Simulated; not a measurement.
# LaZn: how the settings move a relaxation

Question: which choices in the input matter for LaZn?

Computed with an electronic-structure code (reference: DFT, PBEsol, PAW with the program's default frozen-core files, scalar-relativistic; relaxation of cell and atoms, unless a step's input says otherwise).

### Step 1. Starting point

Symmetry: Pm-3m, No. 221, cubic system. The conventional cell has a = 3.750 Å, b = 3.750 Å, c = 3.750 Å, α = 90.00°, β = 90.00°, γ = 90.00°. La (site symmetry m-3m) has 8 Zn at 3.25 Å as nearest neighbours. Zn (site symmetry m-3m) has 8 La at 3.25 Å as nearest neighbours.

As a file:

```
CELL_PARAMETERS angstrom
3.75000 0.00000 0.00000
0.00000 3.75000 0.00000
0.00000 0.00000 3.75000
ATOMIC_POSITIONS crystal
La 0.50000 0.50000 0.50000
Zn 0.00000 0.00000 0.00000
```

### Step 2. Baseline

File input.yaml:

```yaml
crystal:
  lattice:
    - [3.75, 0.0, 0.0]
    - [0.0, 3.75, 0.0]
    - [0.0, 0.0, 3.75]
  atoms:
    - { symbol: La, position: [0.5, 0.5, 0.5] }
    - { symbol: Zn, position: [0.0, 0.0, 0.0] }
kpoints:
  mp_grid: { grid: [12, 12, 12] }
scf:
  occupations: { method: fermi_dirac, width: 0.1 }
hamiltonian:
  xc: pbesol
  pseudopotentials: { kind: paw }
relax:
  f_tol: 0.002
  max_steps: 80
  cell: {}
output:
  forces: true
  stress: true
```

The run is started by

```sh
$ dft run input.yaml --threads 1 --pin off --max-ram 2560MiB --backend cpu --events-out ev --progress --plain --runs-dir out
```

From the output:

```text
[...]
Basis set: ecut = 420 eV, 1021 PW (Γ), exchange–correlation on 54×54×54 points (8 copies of the dense FFT grid, shifted against one another)
[...]
k-points: 84 of 1728
[...]
SCF iter   1: F=—  HF=-9442.753997 eV  |F-HF|=—  |Δ(HF+E_count)|=         —  Δρ=3.04e-3  dr2=2.38e-3  ethr=1.77e-3  ⟨swp⟩=4.6  Hψ=5877  notcnv=0
preconditioner: auto → Kerker (q_TF=auto, 2.376 Å⁻¹)  [metal: Δε(μ)=0.061 eV  Ē_g=9.808 eV  σ=0.100 eV  W_gap=0.15  n_scr=18 (ndim 8)  ℏωp=23.4 eV  f_vac=0.000  D(μ)=1.96/eV (n_scr^D=18)]
SCF iter   2: F=—  HF=-9442.752568 eV  |F-HF|=—  |Δ(HF+E_count)|=   1.43e-3  Δρ=8.60e-4  dr2=1.42e-4  ethr=1.04e-5  ⟨swp⟩=2.0  Hψ=2826  notcnv=0
[...]
relax step   1: F+E_penalty+E_count = -9442.75245283 eV  Δ(F+E_penalty+E_count) = +0.000e0 eV  max|allowed force component| = 4.930e-31 eV/Å  Δτ_max = 0.0000 Å  P = -2.261 GPa  Ω = 52.734 Å³  (6 SCF iters, dr2 threshold 1.00e-7 eV, accepted)
[...]
Basis set: ecut = 420 eV, 949 PW (Γ), exchange–correlation on 54×54×54 points (8 copies of the dense FFT grid, shifted against one another)
[...]
relax step   2: F+E_penalty+E_count = -9442.77047268 eV  Δ(F+E_penalty+E_count) = -1.802e-2 eV  max|allowed force component| = 5.029e-30 eV/Å  Δτ_max = 0.0000 Å  P = +0.301 GPa  Ω = 50.006 Å³  energy of the carried Pulay correction = +3.610e-4 eV  (6 SCF iters
[...]
relax step   3: F+E_penalty+E_count = -9442.77069707 eV  Δ(F+E_penalty+E_count) = -2.244e-4 eV  max|allowed force component| = 1.216e-30 eV/Å  Δτ_max = 0.0000 Å  P = -0.021 GPa  Ω = 50.313 Å³  energy of the carried Pulay correction = +3.195e-4 eV  (4 SCF iters
Basis set: ecut = 420 eV, 1021 PW (Γ), exchange–correlation on 50×50×50 points (8 copies of the dense FFT grid, shifted against one another)
[...]
SCF iter   5: F=—  HF=-9442.770376 eV  |F-HF|=—  |Δ(HF+E_count)|=   1.88e-9  Δρ=7.19e-7  dr2=1.20e-10  ethr=3.27e-11  ⟨swp⟩=2.0  Hψ=2330  notcnv=0
SCF iter   6: F=-9442.770376 eV  HF=-9442.770376 eV  |F-HF|=1.82e-12  |Δ(HF+E_count)|=  3.64e-12  Δρ=1.61e-7  dr2=6.87e-12  ethr=1.00e-12  ⟨swp⟩=5.7  Hψ=5758  notcnv=0
[...]
relax step   4: F+E_penalty+E_count = -9442.77037640 eV  Δ(F+E_penalty+E_count) = +3.207e-4 eV  max|allowed force component| = 6.245e-31 eV/Å  Δτ_max = 0.0000 Å  P = -0.022 GPa  Ω = 50.313 Å³  stress off target by 2.16e-2 GPa  SCF on the basis re-selected at t
[...]
SCF converged after 6 iterations
Free energy (F): -9442.770376 eV
[...]
E sigma→0 (E₀):  -9442.739727 eV
[...]
Fermi energy:    11.225210 eV
[...]
  P = ⅓ Tr σ = -0.0216 GPa (-0.216 kbar)
--- Relaxed structure (3 steps of the walk, 3 accepted, 1 SCFs on fresh bases) ---
[...]
```

It took 17 s on 1 thread of Arm Neoverse V1, shared host; peak memory 0.39 GiB.

### Step 3. Changed: lower_state_search standard, eigensolver.kind davidson, basis.precision f64

Changes to input.yaml since step 2:

```diff
@@ -12,2 +12,4 @@
   occupations: { method: fermi_dirac, width: 0.1 }
+  lower_state_search: standard
+  eigensolver: { kind: davidson }
 hamiltonian:
@@ -22 +24,3 @@
   stress: true
+basis:
+  precision: f64
```

The run is started by

```sh
$ dft run input.yaml --threads 1 --pin off --max-ram 2560MiB --backend cpu --events-out ev --progress --plain --runs-dir out
```

The program printed:

```text
Engine: dft
Pseudopotentials: kind: paw
Pseudopotential: La, paw, valence charge 11, recommended cutoff 420 eV (normal), La.paw
Pseudopotential: Zn, paw, valence charge 12, recommended cutoff 420 eV (normal), Zn.paw
Functional definition: PBEsol
  exchange = pbesol_x
  correlation = pbesol_c
Crystal: 2 atoms, lattice volume = 52.734 Å³
Basis set: ecut = 420 eV, 1021 PW (Γ), exchange–correlation on 54×54×54 points (8 copies of the dense FFT grid, shifted against one another)
Bands: 16, of which v1, the nominal top of the filled ones, is band 12 counted from 1 (11 counted from 0)
Symmetry: 48 space group operations
Space group: Pm-3m (ITA 221), of the structure as read, at distance tolerance 3.8e-5 Å
k-points: 84 of 1728
Non-local potential: La, projectors of the file, l = 0: 3, l = 1: 2, l = 2: 2, l = 3: 3
Non-local potential: Zn, projectors of the file, l = 0: 2, l = 1: 2, l = 2: 3, l = 3: 1
PAW form: soft (Blöchl's): semilocal exchange-correlation on the pseudo side does not see the compensation charge
PAW frozen core: La, regenerated for the run's functional, and the local potential with it (the file was generated under x = pbe(κ = 0.804, μ = 0.2195149727645171), c = pbe(β = 0.06672455060314922))
PAW frozen core: Zn, regenerated for the run's functional, and the local potential with it (the file was generated under x = pbe(κ = 0.804, μ = 0.2195149727645171), c = pbe(β = 0.06672455060314922))
PAW one-centre angular grid: La, 590 points (default); XC on 64 Gauss nodes
PAW one-centre angular grid: Zn, 590 points (default); XC on 64 Gauss nodes
Initial density: superposition of atomic densities (neutral atoms: chi_scale 0, normalization atom), corrected by the library's trained network
Initial wavefunctions: pseudopotential atomic-orbital guess
Functional: x = pbesol(κ = 0.804, μ = 0.12345679012345678), c = pbesol(β = 0.046)
SCF iter   1: F=—  HF=-9442.751310 eV  |F-HF|=—  |Δ(HF+E_count)|=         —  Δρ=3.08e-3  dr2=2.90e-3  ethr=1.77e-3  ⟨swp⟩=8.7  Hψ=6630  notcnv=0
preconditioner: auto → Kerker (q_TF=auto, 2.376 Å⁻¹)  [metal: Δε(μ)=0.062 eV  Ē_g=9.810 eV  σ=0.100 eV  W_gap=0.15  n_scr=18 (ndim 8)  ℏωp=23.4 eV  f_vac=0.000  D(μ)=1.95/eV (n_scr^D=18)]
iter 2 solved again at ethr=9.86e-7 eV; its pass at ethr=1.26e-5 eV (dr2=2.27e-4 eV) is discarded
SCF iter   2: F=—  HF=-9442.752641 eV  |F-HF|=—  |Δ(HF+E_count)|=   1.33e-3  Δρ=9.48e-4  dr2=2.30e-4  ethr=9.86e-7  ⟨swp⟩=3.0  Hψ=7554  notcnv=0  defer=13
SCF iter   3: F=—  HF=-9442.752485 eV  |F-HF|=—  |Δ(HF+E_count)|=   1.57e-4  Δρ=7.74e-4  dr2=1.53e-4  ethr=9.86e-7  ⟨swp⟩=4.1  Hψ=3403  notcnv=0  defer=8
SCF iter   4: F=—  HF=-9442.752464 eV  |F-HF|=—  |Δ(HF+E_count)|=   2.04e-5  Δρ=1.75e-4  dr2=7.70e-6  ethr=6.66e-7  ⟨swp⟩=3.2  Hψ=2706  notcnv=0  defer=3
SCF iter   5: F=—  HF=-9442.752452 eV  |F-HF|=—  |Δ(HF+E_count)|=   1.17e-5  Δρ=7.33e-5  dr2=2.01e-6  ethr=3.35e-8  ⟨swp⟩=5.4  Hψ=3934  notcnv=0  defer=2
SCF iter   6: F=—  HF=-9442.752453 eV  |F-HF|=—  |Δ(HF+E_count)|=   4.08e-7  Δρ=3.27e-5  dr2=5.37e-7  ethr=8.75e-9  ⟨swp⟩=5.8  Hψ=3331  notcnv=0  defer=1
SCF iter   7: F=—  HF=-9442.752453 eV  |F-HF|=—  |Δ(HF+E_count)|=   3.12e-8  Δρ=1.83e-5  dr2=1.82e-7  ethr=2.33e-9  ⟨swp⟩=3.6  Hψ=2602  notcnv=0  defer=1
SCF iter   8: F=-9442.752453 eV  HF=-9442.752453 eV  |F-HF|=2.44e-9  |Δ(HF+E_count)|=   2.21e-8  Δρ=5.45e-6  dr2=7.28e-9  ethr=7.93e-10  ⟨swp⟩=5.4  Hψ=3335  notcnv=0
SCF 1 converged in 8 iterations: F = -9442.752453 eV  dr2 = 7.28e-9
  Residual-converged pass: ⟨swp⟩=3.9  Hψ=3458  notcnv=0  max |occ|·‖R‖ = 6.6e-6 eV (tolerance 6.7e-6 eV)  dr2=9.37e-9  dr2_onsite=4.28e-9  max |Δocc| = 9.9e-9
relax step   1: F+E_penalty+E_count = -9442.75245283 eV  Δ(F+E_penalty+E_count) = +0.000e0 eV  max|allowed force component| = 2.773e-30 eV/Å  Δτ_max = 0.0000 Å  P = -2.261 GPa  Ω = 52.734 Å³  (8 SCF iters, dr2 threshold 1.00e-7 eV, accepted)
Crystal: 2 atoms, lattice volume = 50.007 Å³
Basis set: ecut = 420 eV, 949 PW (Γ), exchange–correlation on 54×54×54 points (8 copies of the dense FFT grid, shifted against one another)
Initial density: handed on by an earlier stage of this run
Initial wavefunctions: those handed on with the density
iter 1 solved again at ethr=1.02e-4 eV; its pass at ethr=1.00e-1 eV (dr2=2.34e-2 eV) is discarded
SCF iter   1: F=—  HF=-9442.775170 eV  |F-HF|=—  |Δ(HF+E_count)|=         —  Δρ=5.31e-3  dr2=1.40e-2  ethr=1.02e-4  ⟨swp⟩=6.8  Hψ=8530  notcnv=0
preconditioner: auto → none  [metal: Δε(μ)=0.003 eV  Ē_g=9.853 eV  σ=0.100 eV  W_gap=0.01  n_scr=6 (ndim 8)  ℏωp=24.1 eV  f_vac=0.000  D(μ)=1.82/eV (n_scr^D=18)]
SCF iter   2: F=—  HF=-9442.772718 eV  |F-HF|=—  |Δ(HF+E_count)|=   2.45e-3  Δρ=3.58e-3  dr2=4.05e-3  ethr=6.07e-5  ⟨swp⟩=4.3  Hψ=3912  notcnv=0  defer=2
iter 3 solved again at ethr=8.15e-7 eV; its pass at ethr=1.76e-5 eV (dr2=1.87e-4 eV) is discarded
SCF iter   3: F=—  HF=-9442.770562 eV  |F-HF|=—  |Δ(HF+E_count)|=   2.16e-3  Δρ=5.79e-4  dr2=1.82e-4  ethr=8.15e-7  ⟨swp⟩=3.9  Hψ=6319  notcnv=0
SCF iter   4: F=—  HF=-9442.770472 eV  |F-HF|=—  |Δ(HF+E_count)|=   9.00e-5  Δρ=1.17e-4  dr2=1.01e-5  ethr=7.92e-7  ⟨swp⟩=5.1  Hψ=3431  notcnv=0
SCF iter   5: F=—  HF=-9442.770471 eV  |F-HF|=—  |Δ(HF+E_count)|=   1.05e-6  Δρ=7.16e-5  dr2=8.77e-7  ethr=4.40e-8  ⟨swp⟩=5.5  Hψ=3792  notcnv=0
SCF iter   6: F=—  HF=-9442.770474 eV  |F-HF|=—  |Δ(HF+E_count)|=   2.19e-6  Δρ=4.95e-5  dr2=1.74e-6  ethr=3.81e-9  ⟨swp⟩=6.0  Hψ=4668  notcnv=0
SCF iter   7: F=-9442.770473 eV  HF=-9442.770473 eV  |F-HF|=9.92e-8  |Δ(HF+E_count)|=   5.50e-7  Δρ=1.62e-5  dr2=1.19e-7  ethr=3.81e-9  ⟨swp⟩=5.9  Hψ=3807  notcnv=0
SCF 2 converged in 7 iterations: F = -9442.770473 eV  dr2 = 1.19e-7
  Residual-converged pass: ⟨swp⟩=4.0  Hψ=3584  notcnv=0  max |occ|·‖R‖ = 9.1e-6 eV (tolerance 9.4e-6 eV)  dr2=1.19e-7  dr2_onsite=2.51e-8  max |Δocc| = 1.8e-8
relax step   2: F+E_penalty+E_count = -9442.77047287 eV  Δ(F+E_penalty+E_count) = -1.802e-2 eV  max|allowed force component| = 3.533e-31 eV/Å  Δτ_max = 0.0000 Å  P = +0.302 GPa  Ω = 50.007 Å³  energy of the carried Pulay correction = +3.611e-4 eV  (7 SCF iters, dr2 threshold 2.00e-7 eV, accepted)
Crystal: 2 atoms, lattice volume = 50.313 Å³
iter 1 solved again at ethr=1.29e-6 eV; its pass at ethr=1.00e-1 eV (dr2=2.97e-4 eV) is discarded
SCF iter   1: F=—  HF=-9442.770766 eV  |F-HF|=—  |Δ(HF+E_count)|=         —  Δρ=6.28e-4  dr2=1.96e-4  ethr=1.29e-6  ⟨swp⟩=9.6  Hψ=8909  notcnv=6
preconditioner: auto → none  [metal: Δε(μ)=0.006 eV  Ē_g=9.958 eV  σ=0.100 eV  W_gap=0.01  n_scr=6 (ndim 8)  ℏωp=24.0 eV  f_vac=0.000  D(μ)=1.83/eV (n_scr^D=18)]
SCF iter   2: F=—  HF=-9442.770727 eV  |F-HF|=—  |Δ(HF+E_count)|=   3.92e-5  Δρ=4.13e-4  dr2=5.26e-5  ethr=8.52e-7  ⟨swp⟩=4.2  Hψ=3567  notcnv=0  defer=1
iter 3 solved again at ethr=1.22e-8 eV; its pass at ethr=2.29e-7 eV (dr2=2.79e-6 eV) is discarded
SCF iter   3: F=—  HF=-9442.770698 eV  |F-HF|=—  |Δ(HF+E_count)|=   2.84e-5  Δρ=7.11e-5  dr2=2.74e-6  ethr=1.22e-8  ⟨swp⟩=3.6  Hψ=6139  notcnv=0  defer=1
SCF iter   4: F=-9442.770697 eV  HF=-9442.770697 eV  |F-HF|=1.51e-7  |Δ(HF+E_count)|=   1.32e-6  Δρ=1.44e-5  dr2=1.59e-7  ethr=1.19e-8  ⟨swp⟩=5.2  Hψ=3324  notcnv=0  defer=1
SCF 3 converged in 4 iterations: F = -9442.770697 eV  dr2 = 1.59e-7
  Residual-converged pass: ⟨swp⟩=4.2  Hψ=3838  notcnv=0  max |occ|·‖R‖ = 9.3e-6 eV (tolerance 9.4e-6 eV)  dr2=1.64e-7  dr2_onsite=1.00e-7  max |Δocc| = 3.0e-8
relax step   3: F+E_penalty+E_count = -9442.77069685 eV  Δ(F+E_penalty+E_count) = -2.240e-4 eV  max|allowed force component| = 9.203e-31 eV/Å  Δτ_max = 0.0000 Å  P = -0.022 GPa  Ω = 50.313 Å³  energy of the carried Pulay correction = +3.196e-4 eV  (4 SCF iters, dr2 threshold 2.00e-7 eV, accepted)
Basis set: ecut = 420 eV, 1021 PW (Γ), exchange–correlation on 50×50×50 points (8 copies of the dense FFT grid, shifted against one another)
Initial wavefunctions: pseudopotential atomic-orbital guess (no wavefunctions were taken with the density)
iter 1 solved again at ethr=1.20e-5 eV; its pass at ethr=1.00e-1 eV (dr2=2.76e-3 eV) is discarded
SCF iter   1: F=—  HF=-9442.770369 eV  |F-HF|=—  |Δ(HF+E_count)|=         —  Δρ=4.09e-5  dr2=2.55e-7  ethr=1.20e-5  ⟨swp⟩=13.0  Hψ=12336  notcnv=12
eigensolver tolerance schedule: the retry pair's looser diagonalisation over-reported the residual by 10821.11 of it (diagonalisation noise at an unbounded share of the residual, at the tolerance the schedule requests for it); recorded, not acted on — ethr = c·dr2/N_el stays at c = 1.0e-1
preconditioner: auto → none  [metal: Δε(μ)=0.027 eV  Ē_g=9.940 eV  σ=0.100 eV  W_gap=0.07  n_scr=6 (ndim 8)  ℏωp=24.0 eV  f_vac=0.000  D(μ)=1.83/eV (n_scr^D=18)]
SCF iter   2: F=—  HF=-9442.770379 eV  |F-HF|=—  |Δ(HF+E_count)|=   9.74e-6  Δρ=6.97e-5  dr2=1.15e-6  ethr=1.11e-9  ⟨swp⟩=8.6  Hψ=6270  notcnv=0  defer=2
SCF iter   3: F=—  HF=-9442.770379 eV  |F-HF|=—  |Δ(HF+E_count)|=   1.36e-7  Δρ=2.02e-5  dr2=2.17e-7  ethr=1.11e-9  ⟨swp⟩=5.2  Hψ=3895  notcnv=0
iter 4 solved again at ethr=1.87e-11 eV; its pass at ethr=9.41e-10 eV (dr2=4.30e-9 eV) is discarded
SCF iter   4: F=—  HF=-9442.770379 eV  |F-HF|=—  |Δ(HF+E_count)|=   1.42e-7  Δρ=3.39e-6  dr2=7.10e-9  ethr=1.87e-11  ⟨swp⟩=5.5  Hψ=7149  notcnv=0
eigensolver tolerance schedule calibrated: the retry pair's looser diagonalisation under-reported the residual by θ = 0.39 (0.23/decade); ethr = c·dr2/N_el runs at the constant in force after the calibration composes with the one it found (an armed cap, an earlier calibration), c = 1.9e-2
SCF iter   5: F=—  HF=-9442.770379 eV  |F-HF|=—  |Δ(HF+E_count)|=   1.91e-9  Δρ=7.21e-7  dr2=1.09e-10  ethr=5.75e-12  ⟨swp⟩=5.8  Hψ=4368  notcnv=0
SCF iter   6: F=-9442.770379 eV  HF=-9442.770379 eV  |F-HF|=3.64e-12  |Δ(HF+E_count)|=  9.09e-12  Δρ=2.71e-7  dr2=1.73e-11  ethr=1.00e-12  ⟨swp⟩=3.2  Hψ=2499  notcnv=0
SCF 4 converged in 6 iterations: F = -9442.770379 eV  dr2 = 1.73e-11
  Residual-converged pass: ⟨swp⟩=4.8  Hψ=4923  notcnv=0  max |occ|·‖R‖ = 9.5e-9 eV (tolerance 1.0e-8 eV)  dr2=1.74e-11  dr2_onsite=1.69e-12  max |Δocc| = 8.0e-10
relax step   4: F+E_penalty+E_count = -9442.77037917 eV  Δ(F+E_penalty+E_count) = +3.177e-4 eV  max|allowed force component| = 4.026e-31 eV/Å  Δτ_max = 0.0000 Å  P = -0.022 GPa  Ω = 50.313 Å³  stress off target by 2.20e-2 GPa  SCF on the basis re-selected at this cell (its energy is not comparable with the rows above)  (6 SCF iters)
basis re-selected at this cell: Δ(F+E_penalty+E_count) = +3.177e-4 eV, ΔP = -0.000 GPa vs the last step (what re-selecting the basis moved, of the pressure what is left beyond the Pulay correction that the steps carried, after the strain that the cell walked since its last selection, with what the two solves' SCF thresholds leave and, on support functions, any second-order correction that the steps lacked; it is no measure of the basis error at this ecutwfc). The dense FFT grid was sized anew with the basis: this SCF ran on 25×25×25 points, the steps before it on 27×27×27, so part of this shift can come from that change (see relax.cell in the input reference). This SCF's stress stands 2.20e-2 GPa from its target on what of the cell is left free (relax.cell.stress_tol is 5.00e-2 GPa) and its largest allowed force component is 4.03e-31 eV/Å (relax.f_tol is 2.00e-3 eV/Å): within both
SCF converged after 6 iterations
Free energy (F): -9442.770379 eV
Harris-Foulkes:  -9442.770379 eV  (|F-HF|=3.64e-12)
Internal energy: -9442.709080 eV  (E = F + TS)
E sigma→0 (E₀):  -9442.739730 eV
Entropy (-TS):   -0.061299 eV (-30.649 meV/atom)
Fermi energy:    11.225146 eV
--- Per-component energies (eV) ---
  E_band       = 15.000104
  E_kinetic    = 324.435543
  E_local      = -2049.867520  (includes V_loc(G=0)·N_el)
  E_nonlocal   = 707.238130
  E_hartree    = 843.629885
  E_xc         = -274.970835
  E_vxc        = -200.832039  (∫ρ·V_xc dr)
  E_paw        = -7114.866737  (= ΣΔE_a)
  E_vpaw       = -453.233423  (= ΣTr[D̂ρ^β])
  E_aug_tail   = -0.000384  (compensation charges beyond the density's cutoff)
  E_ewald      = -1879.274026
  E_core_change = 0.966864  (= ΣΔE_core)
  E_smearing   = -0.061299  (= −TS)
  E_closure    = -0.000000  (closes the sum)
  Σ components = -9442.770379   (vs F -9442.770379, Δ=0.00e0)
--- Forces (eV/Å), atoms counted from 1 ---
  atom   1  La    -0.00000000     0.00000000     0.00000000
  atom   2  Zn    -0.00000000    -0.00000000     0.00000000
  max |Σ_I F_I| component: 5.09e-31 eV/Å
--- Stress (GPa, compression-positive) ---
       -0.021977      -0.000000      -0.000000
       -0.000000      -0.021977       0.000000
       -0.000000       0.000000      -0.021977
  P = ⅓ Tr σ = -0.0220 GPa (-0.220 kbar)
--- The result so far, ahead of a search for a lower minimum behind the relaxation; the run's own can be another ---
--- Relaxed structure (3 steps of the walk, 3 accepted, 1 SCFs on fresh bases) ---
  F+E_penalty+E_count = -9442.77037917 eV   max|allowed force component| = 4.026e-31 eV/Å   (the final SCF, on the basis selected at the relaxed cell)
  cell:  # Å, volume = 50.3128 Å³
    - [3.6916982718046443, -1.925929944387236e-34, -7.703719777548943e-34]
    - [-1.925929944387236e-34, 3.6916982718046443, 0.0]
    - [-4.49383653690355e-34, 0.0, 3.6916982718046443]
  atoms:
    - { symbol: La, position: [0.5, 0.5, 0.5] }
    - { symbol: Zn, position: [6.847750913376796e-35, -1.6049416203236697e-36, -2.1399221604302618e-36] }
--- Search for a lower minimum behind the relaxation: the rows below count on from the relaxation's ---
SCF iter   1: F=—  HF=-9442.769494 eV  |F-HF|=—  |Δ(HF+E_count)|=         —  Δρ=3.18e-3  dr2=2.78e-3  ethr=1.77e-3  ⟨swp⟩=8.2  Hψ=6594  notcnv=0
preconditioner: auto → none  [metal: Δε(μ)=0.005 eV  Ē_g=9.909 eV  σ=0.100 eV  W_gap=0.01  n_scr=6 (ndim 8)  ℏωp=24.0 eV  f_vac=0.000  D(μ)=1.83/eV (n_scr^D=18)  sad-step TF]
SCF iter   2: F=—  HF=-9442.770587 eV  |F-HF|=—  |Δ(HF+E_count)|=   1.09e-3  Δρ=9.95e-4  dr2=3.24e-4  ethr=1.21e-5  ⟨swp⟩=6.0  Hψ=4907  notcnv=0  defer=13
SCF iter   3: F=—  HF=-9442.770385 eV  |F-HF|=—  |Δ(HF+E_count)|=   2.03e-4  Δρ=6.84e-4  dr2=1.14e-4  ethr=1.41e-6  ⟨swp⟩=4.7  Hψ=3701  notcnv=0  defer=7
SCF iter   4: F=—  HF=-9442.770380 eV  |F-HF|=—  |Δ(HF+E_count)|=   4.23e-6  Δρ=1.35e-4  dr2=1.75e-5  ethr=4.95e-7  ⟨swp⟩=4.3  Hψ=2797  notcnv=0  defer=2
iter 5 solved again at ethr=6.87e-9 eV; its pass at ethr=7.62e-8 eV (dr2=1.58e-6 eV) is discarded
SCF iter   5: F=—  HF=-9442.770379 eV  |F-HF|=—  |Δ(HF+E_count)|=   1.16e-6  Δρ=5.47e-5  dr2=1.30e-6  ethr=6.87e-9  ⟨swp⟩=4.5  Hψ=6368  notcnv=0  defer=1
eigensolver tolerance schedule: the retry pair's looser diagonalisation over-reported the residual by 0.21 of it (diagonalisation noise at 0.24 of the residual, at the tolerance the schedule requests for it); recorded, not acted on — ethr = c·dr2/N_el stays at c = 1.0e-1
SCF iter   6: F=—  HF=-9442.770379 eV  |F-HF|=—  |Δ(HF+E_count)|=   1.16e-7  Δρ=1.73e-5  dr2=3.46e-7  ethr=5.67e-9  ⟨swp⟩=5.5  Hψ=3719  notcnv=0  defer=1
SCF iter   7: F=—  HF=-9442.770379 eV  |F-HF|=—  |Δ(HF+E_count)|=   1.05e-7  Δρ=1.18e-5  dr2=1.09e-7  ethr=1.50e-9  ⟨swp⟩=4.5  Hψ=3243  notcnv=0  defer=1
SCF iter   8: F=-9442.770379 eV  HF=-9442.770379 eV  |F-HF|=3.70e-8  |Δ(HF+E_count)|=   2.49e-8  Δρ=7.15e-6  dr2=2.42e-8  ethr=4.76e-10  ⟨swp⟩=4.8  Hψ=2898  notcnv=0  defer=1
SCF 1 converged in 8 iterations: F = -9442.770379 eV  dr2 = 2.42e-8
SCF converged after 6 iterations
Free energy (F): -9442.770379 eV
Harris-Foulkes:  -9442.770379 eV  (|F-HF|=3.64e-12)
Internal energy: -9442.709080 eV  (E = F + TS)
E sigma→0 (E₀):  -9442.739730 eV
Entropy (-TS):   -0.061299 eV (-30.649 meV/atom)
Fermi energy:    11.225146 eV
--- Per-component energies (eV) ---
  E_band       = 15.000104
  E_kinetic    = 324.435543
  E_local      = -2049.867520  (includes V_loc(G=0)·N_el)
  E_nonlocal   = 707.238130
  E_hartree    = 843.629885
  E_xc         = -274.970835
  E_vxc        = -200.832039  (∫ρ·V_xc dr)
  E_paw        = -7114.866737  (= ΣΔE_a)
  E_vpaw       = -453.233423  (= ΣTr[D̂ρ^β])
  E_aug_tail   = -0.000384  (compensation charges beyond the density's cutoff)
  E_ewald      = -1879.274026
  E_core_change = 0.966864  (= ΣΔE_core)
  E_smearing   = -0.061299  (= −TS)
  E_closure    = -0.000000  (closes the sum)
  Σ components = -9442.770379   (vs F -9442.770379, Δ=0.00e0)
--- Forces (eV/Å), atoms counted from 1 ---
  atom   1  La    -0.00000000     0.00000000     0.00000000
  atom   2  Zn    -0.00000000    -0.00000000     0.00000000
  max |Σ_I F_I| component: 5.09e-31 eV/Å
--- Stress (GPa, compression-positive) ---
       -0.021977      -0.000000      -0.000000
       -0.000000      -0.021977       0.000000
       -0.000000       0.000000      -0.021977
  P = ⅓ Tr σ = -0.0220 GPa (-0.220 kbar)
--- Relaxed structure (3 steps of the walk, 3 accepted, 1 SCFs on fresh bases) ---
  F+E_penalty+E_count = -9442.77037917 eV   max|allowed force component| = 4.026e-31 eV/Å   (the final SCF, on the basis selected at the relaxed cell)
  cell:  # Å, volume = 50.3128 Å³
    - [3.6916982718046443, -1.925929944387236e-34, -7.703719777548943e-34]
    - [-1.925929944387236e-34, 3.6916982718046443, 0.0]
    - [-4.49383653690355e-34, 0.0, 3.6916982718046443]
  atoms:
    - { symbol: La, position: [0.5, 0.5, 0.5] }
    - { symbol: Zn, position: [6.847750913376796e-35, -1.6049416203236697e-36, -2.1399221604302618e-36] }
```

It took 32 s on 1 thread of Arm Neoverse V1, shared host; peak memory 0.37 GiB.

Changing the search for lower states, solver and arithmetic precision leaves the energy as it was (0.0 meV/atom). Cost: 33 SCF cycles against 22, 32 s against 17 s.

### Step 4. Comparison

```tsv
run	ending	energy change	pressure (GPa)	gap (eV)	force (eV/Å)	cycles	time
reference	converged	0	0.0	0.00	0.00	22	17 s
1: lower_state_search standard, eigensolver.kind davidson, basis.precision f64	converged	0.0 meV/atom	0.0	0.00	0.00	33	32 s
```

Changing the search for lower states, solver and arithmetic precision hardly moves the energy: 0.0 meV/atom. Cost: 33 SCF cycles against 22, 32 s against 17 s.
